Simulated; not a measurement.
**C2H8AlFSi: one molecule under many settings**

Aim: run C2H8AlFSi under a spread of inputs, and see what each costs and gives.

The runs use an electronic-structure code, Gaussian basis; the settings change from run to run.

## (1) The relaxed structure

An earlier PBE0-D4 in a triple-zeta def2 set relaxation fixed the geometry.

SMILES `C[CH]([SiH3])[AlH][F]`, 13 atoms, charge 0, spin multiplicity 1.

Atoms are counted from 1 here; the program's logs count them from 0.

Bond lengths: C1–C2 1.538 Å, C1–H6 1.093 Å, C1–H7 1.095 Å, C1–H8 1.093 Å, C2–Si3 1.873 Å, C2–Al4 1.945 Å, C2–H9 1.101 Å, Si3–H10 1.490 Å, Si3–H11 1.491 Å, Si3–H12 1.491 Å, Al4–F5 1.653 Å, Al4–H13 1.578 Å. Angles: C2–C1–H6 111.3°, C2–C1–H7 111.8°, C2–C1–H8 112.2°, H6–C1–H7 107.2°, H6–C1–H8 106.7°, H7–C1–H8 107.2°, C1–C2–Si3 111.3°, C1–C2–Al4 114.6°, C1–C2–H9 110.7°, Si3–C2–Al4 110.2°, Si3–C2–H9 104.6°, Al4–C2–H9 104.9°, C2–Si3–H10 111.4°, C2–Si3–H11 110.7°, C2–Si3–H12 110.2°, H10–Si3–H11 108.7°, H10–Si3–H12 107.9°, H11–Si3–H12 107.9° and more.

## (2) r2SCAN50/def2-mTZVPP

Options: a grid of angular degree 23, D3(BJ) with three-body dispersion.

File in.yaml:

```yaml
crystal:
  periodic: [false, false, false]
  atoms:
    - {symbol: C, position_ang: [-1.461823, 0.204315, 0.492834]}
    - {symbol: C, position_ang: [0.045015, 0.401340, 0.258789]}
    - {symbol: Si, position_ang: [0.998613, -1.170131, 0.615984]}
    - {symbol: Al, position_ang: [0.508473, 1.082507, -1.502911]}
    - {symbol: F, position_ang: [-0.623240, 0.950140, -2.700752]}
    - {symbol: H, position_ang: [-1.881629, -0.518178, -0.211333]}
    - {symbol: H, position_ang: [-1.672584, -0.165783, 1.501563]}
    - {symbol: H, position_ang: [-2.024842, 1.132339, 0.364961]}
    - {symbol: H, position_ang: [0.454917, 1.140365, 0.964725]}
    - {symbol: H, position_ang: [0.757523, -1.648443, 2.006164]}
    - {symbol: H, position_ang: [2.461811, -0.951961, 0.433861]}
    - {symbol: H, position_ang: [0.577580, -2.250861, -0.320446]}
    - {symbol: H, position_ang: [1.880585, 1.759751, -1.888840]}
basis:
  gaussian: {orbitals: def2-mTZVPP, final_grid: {core_spheres: 8, valence_spheres: 7, degree: 23}}
hamiltonian: {xc: {name: r2SCAN50}, dispersion: d3bjatm}
output: {forces: true}
```

Launch:

```
$ dft run in.yaml --threads 4 --pin off --events-out ev --progress --plain --max-ram 10444MiB
```

Standard output (excerpt; [...] marks lines left out):

```text
Functional definition: r2SCAN50
  name "r2SCAN50"
  cite "Bursch, Neugebauer, Ehlert & Grimme, J. Chem. Phys. 156, 134105 (2022) doi:10.1063/5.0086040"
  cite "Furness, Kaplan, Ning, Perdew & Sun, J. Phys. Chem. Lett. 11, 8208 (2020) doi:10.1021/acs.jpclett.0c02405"
  cite "Furness, Kaplan, Ning, Perdew & Sun, J. Phys. Chem. Lett. 11, 9248 (2020) doi:10.1021/acs.jpclett.0c03077"
  parent r2scan
[...]
1393 factors; integrals over basis functions are off by at most 1.7e-3 eV
[...]
mean field -19394.66545174 eV, -712.7408091752 hartree, gradient 5.7e-5 eV, S^2 0.000000; 0 other end points of the search recorded, 0 dependent functions left out
[...]
reference -19394.66546158 eV, -712.7408095367 hartree; 28, 28 occupied and 123, 123 virtual orbitals, 1393 factors
Total energy: -19394.77518783 eV, -712.7448419020 hartree
Atom 0 at    -1.461823     0.204315     0.492834 Å, force    -0.104073    -0.020544     0.011558 eV/Å
Atom 1 at     0.045015     0.401340     0.258789 Å, force     0.098789     0.080583     0.057965 eV/Å
Atom 2 at     0.998613    -1.170131     0.615984 Å, force    -0.009000    -0.085413     0.038185 eV/Å
Atom 3 at     0.508473     1.082507    -1.502911 Å, force    -0.112272    -0.006005    -0.120755 eV/Å
Atom 4 at    -0.623240     0.950140    -2.700752 Å, force     0.202783     0.022318     0.229027 eV/Å
Atom 5 at    -1.881629    -0.518178    -0.211333 Å, force     0.123781     0.188473     0.171887 eV/Å
Atom 6 at    -1.672584    -0.165783     1.501563 Å, force     0.062130     0.106146    -0.266710 eV/Å
Atom 7 at    -2.024842     1.132339     0.364961 Å, force     0.155012    -0.244962     0.037499 eV/Å
Atom 8 at     0.454917     1.140365     0.964725 Å, force    -0.136726    -0.180554    -0.144224 eV/Å
Atom 9 at     0.757523    -1.648443     2.006164 Å, force     0.040243     0.079924    -0.221814 eV/Å
Atom 10 at     2.461811    -0.951961     0.433861 Å, force    -0.222182    -0.026091     0.023057 eV/Å
Atom 11 at     0.577580    -2.250861    -0.320446 Å, force     0.066227     0.168774     0.138422 eV/Å
Atom 12 at     1.880585     1.759751    -1.888840 Å, force    -0.164713    -0.082650     0.045902 eV/Å
Dipole moment:     0.057217     0.117791     0.345260 e Å
```

Run time: 2.4 s. Hardware: 4 threads of Arm Neoverse V2, shared host; peak memory 0.35 GiB.

Largest force 0.307 eV/Å, dipole 1.77 D.

## (3) BHLYP/6-31++G**

This run has atoms shaken by 0.15 Å, D3(BJ) with three-body dispersion, relativity set to none.

File in.yaml:

```yaml
crystal:
  periodic: [false, false, false]
  atoms:
    - {symbol: C, position_ang: [-1.563180, 0.392853, 0.730658]}
    - {symbol: C, position_ang: [-0.001779, 0.624527, 0.233113]}
    - {symbol: Si, position_ang: [1.324595, -0.944159, 0.549919]}
    - {symbol: Al, position_ang: [0.380244, 0.881566, -1.336247]}
    - {symbol: F, position_ang: [-0.632215, 0.917177, -2.702974]}
    - {symbol: H, position_ang: [-1.933910, -0.569162, -0.205904]}
    - {symbol: H, position_ang: [-1.614445, -0.182924, 1.672310]}
    - {symbol: H, position_ang: [-1.952911, 1.085578, 0.500608]}
    - {symbol: H, position_ang: [0.288550, 1.170826, 1.222682]}
    - {symbol: H, position_ang: [0.907392, -1.822587, 2.080383]}
    - {symbol: H, position_ang: [2.366948, -1.072694, 0.455867]}
    - {symbol: H, position_ang: [0.875081, -2.334625, -0.076474]}
    - {symbol: H, position_ang: [1.761847, 1.587889, -1.801391]}
basis:
  gaussian: {orbitals: "6-31++G**"}
hamiltonian: {xc: {name: BHLYP}, dispersion: d3bjatm, pseudopotentials: {relativity: none}}
output: {forces: true}
```

Same command.

Standard output (excerpt; [...] marks lines left out):

```text
Functional definition: BHLYP
  name "BHLYP"
  cite "Becke, J. Chem. Phys. 98, 1372 (1993) doi:10.1063/1.464304"
  cite "Becke, Phys. Rev. A 38, 3098 (1988) doi:10.1103/PhysRevA.38.3098"
  cite "Lee, Yang & Parr, Phys. Rev. B 37, 785 (1988) doi:10.1103/PhysRevB.37.785"
[...]
1315 factors; integrals over basis functions are off by at most 9.9e-4 eV
[...]
mean field -19384.80898551 eV, -712.3785907220 hartree, gradient 4.8e-5 eV, S^2 0.000000; 0 other end points of the search recorded, 0 dependent functions left out
[...]
reference -19384.80925888 eV, -712.3786007684 hartree; 28, 28 occupied and 123, 123 virtual orbitals, 1315 factors
Total energy: -19385.25086113 eV, -712.3948293514 hartree
Atom 0 at    -1.563180     0.392853     0.730658 Å, force    11.390145   -22.343914     0.521001 eV/Å
[...]
Atom 3 at     0.380244     0.881566    -1.336247 Å, force     2.117716     3.458938    -9.645462 eV/Å
Atom 4 at    -0.632215     0.917177    -2.702974 Å, force     0.255282    -0.475162     0.996234 eV/Å
Atom 5 at    -1.933910    -0.569162    -0.205904 Å, force     0.456576     3.006154     3.058983 eV/Å
Atom 6 at    -1.614445    -0.182924     1.672310 Å, force    -0.340668     1.276389    -0.544781 eV/Å
Atom 7 at    -1.952911     1.085578     0.500608 Å, force   -10.183359    17.024880    -4.518921 eV/Å
Atom 8 at     0.288550     1.170826     1.222682 Å, force     0.509395    -0.210360    -2.491660 eV/Å
Atom 9 at     0.907392    -1.822587     2.080383 Å, force     0.711995     2.130734    -1.997094 eV/Å
Atom 10 at     2.366948    -1.072694     0.455867 Å, force    21.732720    -1.046908    -2.019578 eV/Å
Atom 11 at     0.875081    -2.334625    -0.076474 Å, force     0.091329     1.674865    -0.338006 eV/Å
Atom 12 at     1.761847     1.587889    -1.801391 Å, force    -0.204647    -0.658902     0.292477 eV/Å
Dipole moment:     0.114616     0.075460     0.629860 e Å
```

Run time: 2.9 s. Hardware: 4 threads of Arm Neoverse V2, shared host; peak memory 0.37 GiB.

Largest force 25.085 eV/Å, dipole 3.10 D.

## (4) B3LYP5/def2-SVP

Options: high accuracy.

File in.yaml:

```yaml
crystal:
  periodic: [false, false, false]
  atoms:
    - {symbol: C, position_ang: [-1.461823, 0.204315, 0.492834]}
    - {symbol: C, position_ang: [0.045015, 0.401340, 0.258789]}
    - {symbol: Si, position_ang: [0.998613, -1.170131, 0.615984]}
    - {symbol: Al, position_ang: [0.508473, 1.082507, -1.502911]}
    - {symbol: F, position_ang: [-0.623240, 0.950140, -2.700752]}
    - {symbol: H, position_ang: [-1.881629, -0.518178, -0.211333]}
    - {symbol: H, position_ang: [-1.672584, -0.165783, 1.501563]}
    - {symbol: H, position_ang: [-2.024842, 1.132339, 0.364961]}
    - {symbol: H, position_ang: [0.454917, 1.140365, 0.964725]}
    - {symbol: H, position_ang: [0.757523, -1.648443, 2.006164]}
    - {symbol: H, position_ang: [2.461811, -0.951961, 0.433861]}
    - {symbol: H, position_ang: [0.577580, -2.250861, -0.320446]}
    - {symbol: H, position_ang: [1.880585, 1.759751, -1.888840]}
basis:
  gaussian: {orbitals: def2-SVP}
hamiltonian: {xc: {name: B3LYP5}}
accuracy: high
output: {forces: true}
```

The command is unchanged.

Standard output (excerpt; [...] marks lines left out):

```text
Functional definition: B3LYP5
  name "B3LYP5"
  cite "Stephens, Devlin, Chabalowski & Frisch, J. Phys. Chem. 98, 11623 (1994) doi:10.1021/j100096a001"
  cite "Becke, Phys. Rev. A 38, 3098 (1988) doi:10.1103/PhysRevA.38.3098"
  cite "Lee, Yang & Parr, Phys. Rev. B 37, 785 (1988) doi:10.1103/PhysRevB.37.785"
  cite "Vosko, Wilk & Nusair, Can. J. Phys. 58, 1200 (1980) doi:10.1139/p80-159"
[...]
2748 factors; integrals over basis functions are off by at most 1.0e-8 eV
[...]
mean field -19385.03134114 eV, -712.3867621407 hartree, gradient 8.2e-8 eV, S^2 0.000000; 0 other end points of the search recorded, 0 dependent functions left out
[...]
reference -19385.03139062 eV, -712.3867639592 hartree; 28, 28 occupied and 90, 90 virtual orbitals, 2748 factors
Total energy: -19385.03139062 eV, -712.3867639592 hartree
[...]
Atom 3 at     0.508473     1.082507    -1.502911 Å, force     0.433114     0.147814     0.301508 eV/Å
Atom 4 at    -0.623240     0.950140    -2.700752 Å, force    -0.403148    -0.039066    -0.469749 eV/Å
Atom 5 at    -1.881629    -0.518178    -0.211333 Å, force    -0.157306    -0.219440    -0.199776 eV/Å
Atom 6 at    -1.672584    -0.165783     1.501563 Å, force    -0.098668    -0.098021     0.294815 eV/Å
Atom 7 at    -2.024842     1.132339     0.364961 Å, force    -0.192649     0.277999    -0.025118 eV/Å
Atom 8 at     0.454917     1.140365     0.964725 Å, force     0.103817     0.191739     0.175348 eV/Å
Atom 9 at     0.757523    -1.648443     2.006164 Å, force    -0.008936    -0.047511     0.105915 eV/Å
Atom 10 at     2.461811    -0.951961     0.433861 Å, force     0.106970     0.002191    -0.007002 eV/Å
Atom 11 at     0.577580    -2.250861    -0.320446 Å, force    -0.020210    -0.091626    -0.063756 eV/Å
Atom 12 at     1.880585     1.759751    -1.888840 Å, force     0.002578     0.006830    -0.022468 eV/Å
Dipole moment:     0.017863     0.116555     0.312526 e Å
```

Run time: 5.5 s. Hardware: 4 threads of Arm Neoverse V2, shared host; peak memory 0.57 GiB.

Largest force 0.620 eV/Å, dipole 1.60 D.

## (5) r2SCAN0/cc-pVTZ-DK

Set apart from the defaults: the search for lower states set to full.

Changes to in.yaml since step 4:

```diff
@@ -17,5 +17,5 @@
 basis:
-  gaussian: {orbitals: def2-SVP}
-hamiltonian: {xc: {name: B3LYP5}}
-accuracy: high
+  gaussian: {orbitals: cc-pVTZ-DK}
+hamiltonian: {xc: {name: r2SCAN0}}
+scf: {lower_state_search: full}
 output: {forces: true}
```

Same command.

Standard output (excerpt; [...] marks lines left out):

```text
Functional definition: r2SCAN0
  name "r2SCAN0"
  cite "Bursch, Neugebauer, Ehlert & Grimme, J. Chem. Phys. 156, 134105 (2022) doi:10.1063/5.0086040"
  cite "Furness, Kaplan, Ning, Perdew & Sun, J. Phys. Chem. Lett. 11, 8208 (2020) doi:10.1021/acs.jpclett.0c02405"
  cite "Furness, Kaplan, Ning, Perdew & Sun, J. Phys. Chem. Lett. 11, 9248 (2020) doi:10.1021/acs.jpclett.0c03077"
  parent r2scan
[...]
1546 factors; their error is unknown
[...]
mean field -19427.13327242 eV, -713.9339795776 hartree, gradient 2.2e-5 eV, S^2 0.000000; 0 other end points of the search recorded, 0 dependent functions left out
[...]
reference -19427.13328528 eV, -713.9339800502 hartree; 28, 28 occupied and 242, 242 virtual orbitals, 1546 factors
Total energy: -19427.13328528 eV, -713.9339800502 hartree
Relativity: scalar
[...]
Atom 3 at     0.508473     1.082507    -1.502911 Å, force     0.059934     0.015104     0.063330 eV/Å
Atom 4 at    -0.623240     0.950140    -2.700752 Å, force    -0.019849    -0.002623    -0.010356 eV/Å
Atom 5 at    -1.881629    -0.518178    -0.211333 Å, force     0.077055     0.118370     0.109267 eV/Å
Atom 6 at    -1.672584    -0.165783     1.501563 Å, force     0.032037     0.060525    -0.165715 eV/Å
Atom 7 at    -2.024842     1.132339     0.364961 Å, force     0.092763    -0.152154     0.019456 eV/Å
Atom 8 at     0.454917     1.140365     0.964725 Å, force    -0.073232    -0.119763    -0.092603 eV/Å
Atom 9 at     0.757523    -1.648443     2.006164 Å, force     0.014169     0.023329    -0.079728 eV/Å
Atom 10 at     2.461811    -0.951961     0.433861 Å, force    -0.081669    -0.015984     0.010473 eV/Å
Atom 11 at     0.577580    -2.250861    -0.320446 Å, force     0.022162     0.058927     0.051153 eV/Å
Atom 12 at     1.880585     1.759751    -1.888840 Å, force    -0.071686    -0.035258     0.015147 eV/Å
Dipole moment:     0.021904     0.123614     0.332973 e Å
```

Run time: 9 s. Hardware: 4 threads of Arm Neoverse V2, shared host; peak memory 0.89 GiB.

Largest force 0.179 eV/Å, dipole 1.71 D.

## (6) PBEsol/6-31++G**

Options: finite nuclei.

Changes to in.yaml since step 5:

```diff
@@ -17,5 +17,4 @@
 basis:
-  gaussian: {orbitals: cc-pVTZ-DK}
-hamiltonian: {xc: {name: r2SCAN0}}
-scf: {lower_state_search: full}
+  gaussian: {orbitals: "6-31++G**", nuclear_model: gaussian}
+hamiltonian: {xc: {name: PBEsol}}
 output: {forces: true}
```

The command is unchanged.

Standard output (excerpt; [...] marks lines left out):

```text
Functional definition: PBEsol
  name "PBEsol"
  cite "Perdew et al., Phys. Rev. Lett. 100, 136406 (2008) doi:10.1103/PhysRevLett.100.136406"
  cite "Perdew, Burke & Ernzerhof, Phys. Rev. Lett. 77, 3865 (1996) doi:10.1103/PhysRevLett.77.3865"
  parent pbesol
[...]
1500 factors; their error is unknown
[...]
mean field -19337.61990568 eV, -710.6444240243 hartree, gradient 1.1e-5 eV, S^2 0.000000; 0 other end points of the search recorded, 0 dependent functions left out
[...]
reference -19337.62000583 eV, -710.6444277046 hartree; 28, 28 occupied and 123, 123 virtual orbitals, 1500 factors
Total energy: -19337.62000583 eV, -710.6444277046 hartree
Atom 0 at    -1.461823     0.204315     0.492834 Å, force     0.307335     0.046207    -0.063645 eV/Å
Atom 1 at     0.045015     0.401340     0.258789 Å, force    -0.205796    -0.057261    -0.100978 eV/Å
[...]
Atom 3 at     0.508473     1.082507    -1.502911 Å, force     0.495784    -0.006389     0.591041 eV/Å
Atom 4 at    -0.623240     0.950140    -2.700752 Å, force    -0.640369    -0.073435    -0.682746 eV/Å
Atom 5 at    -1.881629    -0.518178    -0.211333 Å, force    -0.178877    -0.283536    -0.270603 eV/Å
Atom 6 at    -1.672584    -0.165783     1.501563 Å, force    -0.093513    -0.147866     0.400067 eV/Å
Atom 7 at    -2.024842     1.132339     0.364961 Å, force    -0.236268     0.356869    -0.045676 eV/Å
Atom 8 at     0.454917     1.140365     0.964725 Å, force     0.156886     0.280764     0.252847 eV/Å
Atom 9 at     0.757523    -1.648443     2.006164 Å, force    -0.045694    -0.090276     0.260443 eV/Å
Atom 10 at     2.461811    -0.951961     0.433861 Å, force     0.263997     0.022472    -0.022682 eV/Å
Atom 11 at     0.577580    -2.250861    -0.320446 Å, force    -0.072019    -0.195505    -0.151835 eV/Å
Atom 12 at     1.880585     1.759751    -1.888840 Å, force     0.224644     0.114950    -0.077561 eV/Å
Dipole moment:     0.035908     0.113537     0.353694 e Å
```

It took 1.9 s on 4 threads of Arm Neoverse V2, shared host.

Largest force 0.939 eV/Å, dipole 1.79 D.

## (7) B2GP-PLYP/cc-pVTZ

Set apart from the defaults: high accuracy.

Changes to in.yaml since step 6:

```diff
@@ -17,4 +17,5 @@
 basis:
-  gaussian: {orbitals: "6-31++G**", nuclear_model: gaussian}
-hamiltonian: {xc: {name: PBEsol}}
+  gaussian: {orbitals: cc-pVTZ}
+hamiltonian: {xc: {name: B2GP-PLYP}}
+accuracy: high
 output: {forces: true}
```

Launched as before.

Standard output (excerpt; [...] marks lines left out):

```text
Functional definition: B2GP-PLYP
  name "B2GP-PLYP"
  cite "Karton, Tarnopolsky, Lamère, Schatz & Martin, J. Phys. Chem. A 112, 12868 (2008) doi:10.1021/jp801805p"
  cite "Becke, Phys. Rev. A 38, 3098 (1988) doi:10.1103/PhysRevA.38.3098"
  cite "Lee, Yang & Parr, Phys. Rev. B 37, 785 (1988) doi:10.1103/PhysRevB.37.785"
[...]
4851 factors; integrals over basis functions are off by at most 1.7e-8 eV
[...]
mean field -19378.08392991 eV, -712.1314494870 hartree, gradient 9.5e-8 eV, S^2 0.000000; 0 other end points of the search recorded, 0 dependent functions left out
13 core orbitals not correlated: weight in the atoms' cores, before any rotation towards them, 1.000 or more for the frozen orbitals, at most 0.000 for the correlated occupied ones
reference -19378.08395447 eV, -712.1314503898 hartree; 15, 15 occupied and 242, 242 virtual orbitals, 4851 factors
[...]
Atom 3 at     0.508473     1.082507    -1.502911 Å, force     0.289383     0.144334     0.103025 eV/Å
Atom 4 at    -0.623240     0.950140    -2.700752 Å, force    -0.208715    -0.022236    -0.234033 eV/Å
Atom 5 at    -1.881629    -0.518178    -0.211333 Å, force     0.062169     0.100294     0.094812 eV/Å
Atom 6 at    -1.672584    -0.165783     1.501563 Å, force     0.022322     0.057005    -0.144575 eV/Å
Atom 7 at    -2.024842     1.132339     0.364961 Å, force     0.075149    -0.135361     0.022583 eV/Å
Atom 8 at     0.454917     1.140365     0.964725 Å, force    -0.078250    -0.105735    -0.084110 eV/Å
Atom 9 at     0.757523    -1.648443     2.006164 Å, force     0.023627     0.039380    -0.127043 eV/Å
Atom 10 at     2.461811    -0.951961     0.433861 Å, force    -0.130390    -0.022650     0.016348 eV/Å
Atom 11 at     0.577580    -2.250861    -0.320446 Å, force     0.035309     0.095341     0.078344 eV/Å
Atom 12 at     1.880585     1.759751    -1.888840 Å, force    -0.091737    -0.048546     0.026666 eV/Å
Dipole moment:     0.025094     0.120837     0.324215 e Å
```

Wall time 74 s (4 threads of Arm Neoverse V2, shared host); peak memory 2.3 GiB.

Largest force 0.339 eV/Å, dipole 1.67 D.

## (8) PBE-QIDH/cc-pVDZ

This run has finite nuclei, high accuracy.

Changes to in.yaml since step 7:

```diff
@@ -17,4 +17,4 @@
 basis:
-  gaussian: {orbitals: cc-pVTZ}
-hamiltonian: {xc: {name: B2GP-PLYP}}
+  gaussian: {orbitals: cc-pVDZ, nuclear_model: gaussian}
+hamiltonian: {xc: {name: PBE-QIDH}}
 accuracy: high
```

The command is unchanged.

Standard output (excerpt; [...] marks lines left out):

```text
Functional definition: PBE-QIDH
  name "PBE-QIDH"
  cite "Brémond, Sancho-García, Pérez-Jiménez & Adamo, J. Chem. Phys. 141, 031101 (2014) doi:10.1063/1.4890314"
  cite "Perdew, Burke & Ernzerhof, Phys. Rev. Lett. 77, 3865 (1996) doi:10.1103/PhysRevLett.77.3865"
[...]
2862 factors; integrals over basis functions are off by at most 3.7e-9 eV
[...]
mean field -19372.45821073 eV, -711.9247081206 hartree, gradient 4.6e-8 eV, S^2 0.000000; 0 other end points of the search recorded, 0 dependent functions left out
13 core orbitals not correlated: weight in the atoms' cores, before any rotation towards them, 1.000 or more for the frozen orbitals, at most 0.000 for the correlated occupied ones
reference -19372.45821217 eV, -711.9247081734 hartree; 15, 15 occupied and 90, 90 virtual orbitals, 2862 factors
second order -19.90805229 eV of doubles, -0.00000000 eV of singles
[...]
Atom 3 at     0.508473     1.082507    -1.502911 Å, force     0.852945     0.203016     0.673409 eV/Å
Atom 4 at    -0.623240     0.950140    -2.700752 Å, force    -0.827450    -0.101071    -0.867063 eV/Å
Atom 5 at    -1.881629    -0.518178    -0.211333 Å, force    -0.059802    -0.119689    -0.122663 eV/Å
Atom 6 at    -1.672584    -0.165783     1.501563 Å, force    -0.028483    -0.049572     0.152256 eV/Å
Atom 7 at    -2.024842     1.132339     0.364961 Å, force    -0.083064     0.148195    -0.019238 eV/Å
Atom 8 at     0.454917     1.140365     0.964725 Å, force     0.055984     0.108806     0.118247 eV/Å
Atom 9 at     0.757523    -1.648443     2.006164 Å, force    -0.013418    -0.012991     0.061978 eV/Å
Atom 10 at     2.461811    -0.951961     0.433861 Å, force     0.065279     0.010691    -0.008735 eV/Å
Atom 11 at     0.577580    -2.250861    -0.320446 Å, force    -0.018156    -0.051372    -0.042097 eV/Å
Atom 12 at     1.880585     1.759751    -1.888840 Å, force     0.015550     0.004960    -0.009076 eV/Å
Dipole moment:     0.046524     0.122182     0.351745 e Å
```

Wall time 18 s (4 threads of Arm Neoverse V2, shared host); peak memory 0.67 GiB.

Largest force 1.203 eV/Å, dipole 1.80 D.

(Part 1 of 2 ends here.)
